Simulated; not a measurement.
# Te2Pd3: from a guess to a relaxed structure

Where does this trial cell of Te2Pd3 go when cell and atoms are let free?

Method: DFT PBE, scalar-relativistic, plane waves, PAW.

## Step 1: Starting point

Symmetry: Cmcm, No. 63, orthorhombic system. The conventional cell has a = 3.897 Å, b = 12.764 Å, c = 7.985 Å, α = 90.00°, β = 90.00°, γ = 90.00°. Te (site symmetry 2/m) has 8 Pd at 2.82 to 2.90 Å as nearest neighbours. Te (site symmetry m2m) has 7 Pd at 2.65 to 2.73 Å as nearest neighbours. Around Pd (site symmetry m2m) lie 5 Te at 2.65 to 2.82 Å and 4 Pd at 2.90 to 3.04 Å. Around Pd (site symmetry m) lie 5 Te at 2.72 to 2.90 Å and 5 Pd at 2.90 to 3.15 Å.

As a file:

```cif
data_structure
_symmetry_space_group_name_H-M 'P 1'
_symmetry_Int_Tables_number 1
_cell_length_a 6.6729
_cell_length_b 6.6729
_cell_length_c 7.9848
_cell_angle_alpha 90.000
_cell_angle_beta 90.000
_cell_angle_gamma 146.040
_cell_volume 198.61
loop_
_atom_site_label
_atom_site_type_symbol
_atom_site_fract_x
_atom_site_fract_y
_atom_site_fract_z
_atom_site_occupancy
Te1 Te 0.00000 0.00000 0.50000 1
Te2 Te 0.00000 0.00000 0.00000 1
Te3 Te 0.74105 0.25895 0.25000 1
Te4 Te 0.25895 0.74105 0.75000 1
Pd1 Pd 0.53332 0.46668 0.25000 1
Pd2 Pd 0.46668 0.53332 0.75000 1
Pd3 Pd 0.66324 0.33676 0.56835 1
Pd4 Pd 0.33676 0.66324 0.43165 1
Pd5 Pd 0.33676 0.66324 0.06835 1
Pd6 Pd 0.66324 0.33676 0.93165 1
```

The start is a polymorph listed in a database, not an invented cell.

## Step 2: A first look at the guess

input.yaml reads:

```yaml
crystal:
  lattice:
    - [1.94870508, -6.38197565, 0.0]
    - [1.94870508, 6.38197565, 0.0]
    - [0.0, 0.0, 7.9848175]
  atoms:
    - { symbol: Te, position: [0.0, 0.0, 0.5] }
    - { symbol: Te, position: [0.0, 0.0, 0.0] }
    - { symbol: Te, position: [0.74104643, 0.25895357, 0.25] }
    - { symbol: Te, position: [0.25895357, 0.74104643, 0.75] }
    - { symbol: Pd, position: [0.53331608, 0.46668392, 0.25] }
    - { symbol: Pd, position: [0.46668392, 0.53331608, 0.75] }
    - { symbol: Pd, position: [0.66324449, 0.33675551, 0.56835368] }
    - { symbol: Pd, position: [0.33675551, 0.66324449, 0.43164632] }
    - { symbol: Pd, position: [0.33675551, 0.66324449, 0.06835368] }
    - { symbol: Pd, position: [0.66324449, 0.33675551, 0.93164632] }
basis:
  ecutwfc: 420
kpoints:
  mp_grid: { grid: [6, 6, 2] }
hamiltonian:
  xc: pbe
scf:
  occupations: { method: gaussian, width: 0.1 }
  lower_state_search: "off"
output:
  forces: true
  stress: true
  eigenvalues: true
```

Command:

```bash
dft run input.yaml --threads 4 --pin off --max-ram 8192MiB --backend cpu --events-out ev --progress --plain --runs-dir out
```

The log of the run, cut to the lines that bear on the results:

```text
Warning: RAYON_NUM_THREADS=4 ignored (pool sized by the plan → 4); use --threads N
[...]
Pseudopotentials: kind: paw
Pseudopotential: Te, paw, valence charge 16, recommended cutoff 420 eV (normal), Te.paw
Pseudopotential: Pd, paw, valence charge 18, recommended cutoff 420 eV (normal), Pd.paw
Functional definition: PBE
[...]
Crystal: 10 atoms, lattice volume = 198.608 Å³
Basis set: ecut = 420 eV, 3921 PW (Γ), exchange–correlation on 90×90×108 points (8 copies of the dense FFT grid, shifted against one another)
Bands: 104, of which v1, the nominal top of the filled ones, is band 86 counted from 1 (85 counted from 0)
Symmetry: 8 space group operations
Space group: Cmcm (ITA 63), of the structure as read, at distance tolerance 5.8e-5 Å
k-points: 26 of 72
[...]
SCF iter   1: F=—  HF=-69760.145447 eV  |F-HF|=—  |Δ(HF+E_count)|=         —  Δρ=3.81e-3  dr2=1.82e-2  ethr=1.77e-3  ⟨swp⟩=5.3  Hψ=9825  notcnv=0  defer=146
[...]
SCF iter   8: F=-69760.145000 eV  HF=-69760.145000 eV  |F-HF|=4.28e-9  |Δ(HF+E_count)|=   1.31e-8  Δρ=2.74e-6  dr2=2.39e-8  ethr=5.81e-11  ⟨swp⟩=10.4  Hψ=12583  notcnv=0
[...]
SCF converged after 8 iterations
Free energy (F): -69760.145000 eV
[...]
E sigma→0 (E₀):  -69760.128391 eV
Entropy (-TS):   -0.033218 eV (-3.322 meV/atom)
Fermi energy:    15.661569 eV
[...]
--- Forces (eV/Å), atoms counted from 1 ---
  atom   1  Te     0.00000000     0.00000000     0.00000000
  atom   2  Te     0.00000000     0.00000000     0.00000000
  atom   3  Te     0.00000000    -0.02356862    -0.00000000
  atom   4  Te    -0.00000000     0.02356862     0.00000000
  atom   5  Pd     0.00000000    -0.00334698     0.00000000
  atom   6  Pd    -0.00000000     0.00334698    -0.00000000
  atom   7  Pd     0.00000000    -0.00059588    -0.08781453
  atom   8  Pd    -0.00000000     0.00059588     0.08781453
[...]
--- Stress (GPa, compression-positive) ---
        1.828569       0.000000       0.000000
        0.000000       1.327309       0.000000
        0.000000       0.000000       2.205384
  P = ⅓ Tr σ = 1.7871 GPa (17.871 kbar)
--- Band table (eV; the first three rows and the last of 26) ---
[...]
```

Run time: 8.8 s. Hardware: 4 threads of Arm Neoverse V1, shared host; peak memory 0.95 GiB.

From the probe: pressure 1.8 GPa, largest force 0.09 eV/Å, gap on this mesh none (metal). The coarse relaxation is skipped.

## Step 3: Spin check on a coarse mesh

input.yaml reads:

```yaml
crystal:
  lattice:
    - [1.94870508, -6.38197565, 0.0]
    - [1.94870508, 6.38197565, 0.0]
    - [0.0, 0.0, 7.9848175]
  atoms:
    - { symbol: Te, position: [0.0, 0.0, 0.5] }
    - { symbol: Te, position: [0.0, 0.0, 0.0] }
    - { symbol: Te, position: [0.74104643, 0.25895357, 0.25] }
    - { symbol: Te, position: [0.25895357, 0.74104643, 0.75] }
    - { symbol: Pd, position: [0.53331608, 0.46668392, 0.25], spin: 1.0 }
    - { symbol: Pd, position: [0.46668392, 0.53331608, 0.75], spin: 1.0 }
    - { symbol: Pd, position: [0.66324449, 0.33675551, 0.56835368], spin: 1.0 }
    - { symbol: Pd, position: [0.33675551, 0.66324449, 0.43164632], spin: 1.0 }
    - { symbol: Pd, position: [0.33675551, 0.66324449, 0.06835368], spin: 1.0 }
    - { symbol: Pd, position: [0.66324449, 0.33675551, 0.93164632], spin: 1.0 }
basis:
  ecutwfc: 420
kpoints:
  mp_grid: { grid: [6, 6, 2] }
hamiltonian:
  xc: pbe
scf:
  occupations: { method: gaussian, width: 0.1 }
  lower_state_search: "off"
output:
  forces: true
  stress: true
  eigenvalues: true
  populations: true
magnetization:
  spin_polarized: true
```

Command:

```bash
dft run input.yaml --threads 4 --pin off --max-ram 8192MiB --backend cpu --events-out ev --progress --plain --runs-dir out
```

The log of the run, cut to the lines that bear on the results:

```text
[...]
SCF converged after 16 iterations
Magnetization: -0.0000 μB (86.0000 up, 86.0000 down)
Absolute magnetization: 0.0000 μB (∫|ρ↑−ρ↓|, with the PAW one-centre terms)
Spin contamination: 0.0000 ħ² per cell (⟨S²⟩ above its minimum at these occupations)
[...]
Free energy (F): -69760.145000 eV
[...]
E sigma→0 (E₀):  -69760.128391 eV
Entropy (-TS):   -0.033218 eV (-3.322 meV/atom)
Fermi energy:    15.661552 eV
[...]
--- Forces (eV/Å), atoms counted from 1 ---
  atom   1  Te     0.00000000     0.00000000     0.00000000
  atom   2  Te    -0.00000000     0.00000000     0.00000000
  atom   3  Te     0.00000000    -0.02356906    -0.00000000
  atom   4  Te    -0.00000000     0.02356906     0.00000000
  atom   5  Pd     0.00000000    -0.00336557     0.00000000
  atom   6  Pd    -0.00000000     0.00336557    -0.00000000
  atom   7  Pd     0.00000000    -0.00060266    -0.08782665
  atom   8  Pd    -0.00000000     0.00060266     0.08782665
[...]
--- Stress (GPa, compression-positive) ---
        1.828540       0.000000      -0.000000
        0.000000       1.327354       0.000000
       -0.000000       0.000000       2.205390
  P = ⅓ Tr σ = 1.7871 GPa (17.871 kbar)
--- Band table (eV; the first three rows and the last of 52) ---
[...]
--- Löwdin populations: 10 sites ---
  site symbol       q [e]    m [muB]
     0     Te     16.5326    -0.0000
     1     Te     16.5326    -0.0000
     2     Te     16.5045     0.0000
     3     Te     16.5045     0.0000
     4     Pd     17.3774     0.0000
     5     Pd     17.3774     0.0000
     6     Pd     17.3970     0.0000
     7     Pd     17.3970     0.0000
     8     Pd     17.3970     0.0000
     9     Pd     17.3970     0.0000
  spilling = 0.009203 (of n_electrons = 172.000000)
```

Run time: 37 s. Hardware: 4 threads of Arm Neoverse V1, shared host; peak memory 1.3 GiB.

By site:

| atom | Löwdin electrons |
| --- | --- |
| Te1 | 16.53 |
| Te2 | 16.53 |
| Te3 | 16.50 |
| Te4 | 16.50 |
| Pd5 | 17.38 |
| Pd6 | 17.38 |
| Pd7 | 17.40 |
| Pd8 | 17.40 |
| Pd9 | 17.40 |
| Pd10 | 17.40 |

The Löwdin counts miss 1.58 of the 172 electrons, which the atomic orbitals do not span, so they are no charges.

The same cell is solved with trial moments on Pd. The largest site moment that stays is 0.00 μB and the cell's total 0.00 μB. The workflow keeps spin only above 0.25 μB on a site, so the next run goes without spin.

[end of part 1 of 2]
